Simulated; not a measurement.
# LaNi2As2: from the listed structure to its properties

The task, for LaNi2As2: find the equilibrium cell and see whether it has a gap, which orbitals make up the states near it and how charge is shared.

Computed with an electronic-structure code (DFT LDA, scalar-relativistic, plane waves, PAW, unless a step's input says otherwise).

**What was measured.**

From “Conventional type-II superconductivity in locally non-centrosymmetric LaRh2As2 single crystals”, 2022, arxiv:2204.07740, for a bulk crystal of LaNi2As2: lattice constant c 9.93 Å.

How close the calculation comes is told below.

### 1 The structure to begin with

Symmetry: I4/mmm, No. 139, tetragonal system. The conventional cell has a = 4.111 Å, b = 4.111 Å, c = 10.036 Å, α = 90.00°, β = 90.00°, γ = 90.00°. Around La (site symmetry 4/mmm) lie 10 As at 3.22 to 3.63 Å and 8 Ni at 3.24 Å. Ni (site symmetry -4m2) has 4 As at 2.34 Å as nearest neighbours. As (site symmetry 4mm) is surrounded by 4 Ni at 2.34 Å and 1 As at 2.77 Å and 4 La at 3.22 Å.

As a file:

```
La Ni As
1.0
    -2.05534    2.05534    5.01821
     2.05534   -2.05534    5.01821
     2.05534    2.05534   -5.01821
La Ni As
1 2 2
Cartesian
  0.0000 0.0000 0.0000
  2.0553 0.0000 2.5091
  0.0000 2.0553 2.5091
  0.0000 0.0000 6.4049
  0.0000 0.0000 3.6316
```

The structure comes from the Materials Project (structure only).

### 2 Quick check of gap, pressure and forces

Contents of input.yaml:

```yaml
crystal:
  lattice:
    - [-2.0553376152, 2.0553376152, 5.0182108307]
    - [2.0553376152, -2.0553376152, 5.0182108307]
    - [2.0553376152, 2.0553376152, -5.0182108307]
  atoms:
    - { symbol: La, position: [0.0, 0.0, 0.0] }
    - { symbol: Ni, position: [0.25, 0.75, 0.5] }
    - { symbol: Ni, position: [0.75, 0.25, 0.5] }
    - { symbol: As, position: [0.63816086, 0.63816086, 0.0] }
    - { symbol: As, position: [0.36183914, 0.36183914, 0.0] }
basis:
  ecutwfc: 420
kpoints:
  mp_grid: { grid: [6, 6, 6] }
hamiltonian:
  xc: lda
scf:
  occupations: { method: gaussian, width: 0.1 }
output:
  forces: true
  stress: true
  eigenvalues: true
```

Run with:

```bash
dft run input.yaml --threads 2 --pin off --max-ram 5120MiB --backend cpu --events-out ev --progress --plain --runs-dir out
```

Log, shortened:

```text
[...]
SCF converged after 8 iterations
Free energy (F): -27174.694473 eV
[...]
E sigma→0 (E₀):  -27174.687934 eV
Entropy (-TS):   -0.013077 eV (-2.615 meV/atom)
Fermi energy:    15.118823 eV
[...]
--- Forces (eV/Å), atoms counted from 1 ---
  atom   1  La    -0.00000000     0.00000000     0.00000000
  atom   2  Ni     0.00000000     0.00000000     0.00000000
  atom   3  Ni     0.00000000    -0.00000000     0.00000000
  atom   4  As     0.00000000     0.00000000    -0.05279416
  atom   5  As    -0.00000000     0.00000000     0.05279416
[...]
--- Stress (GPa, compression-positive) ---
       -4.340789      -0.000000       0.000000
       -0.000000      -4.340789      -0.000000
        0.000000      -0.000000      -4.114380
  P = ⅓ Tr σ = -4.2653 GPa (-42.653 kbar)
--- Band table (eV; the first three rows and the last of 30) ---
[...]
```

It took 5.7 s on 2 threads of AMD EPYC (Zen 3), shared host; peak memory 0.47 GiB.

The probe gives pressure -4.3 GPa, largest force 0.05 eV/Å, gap on this mesh none (metal). By this gap the next run takes a mesh of 12×12×12.

(Part 1 of 3 ends here.)
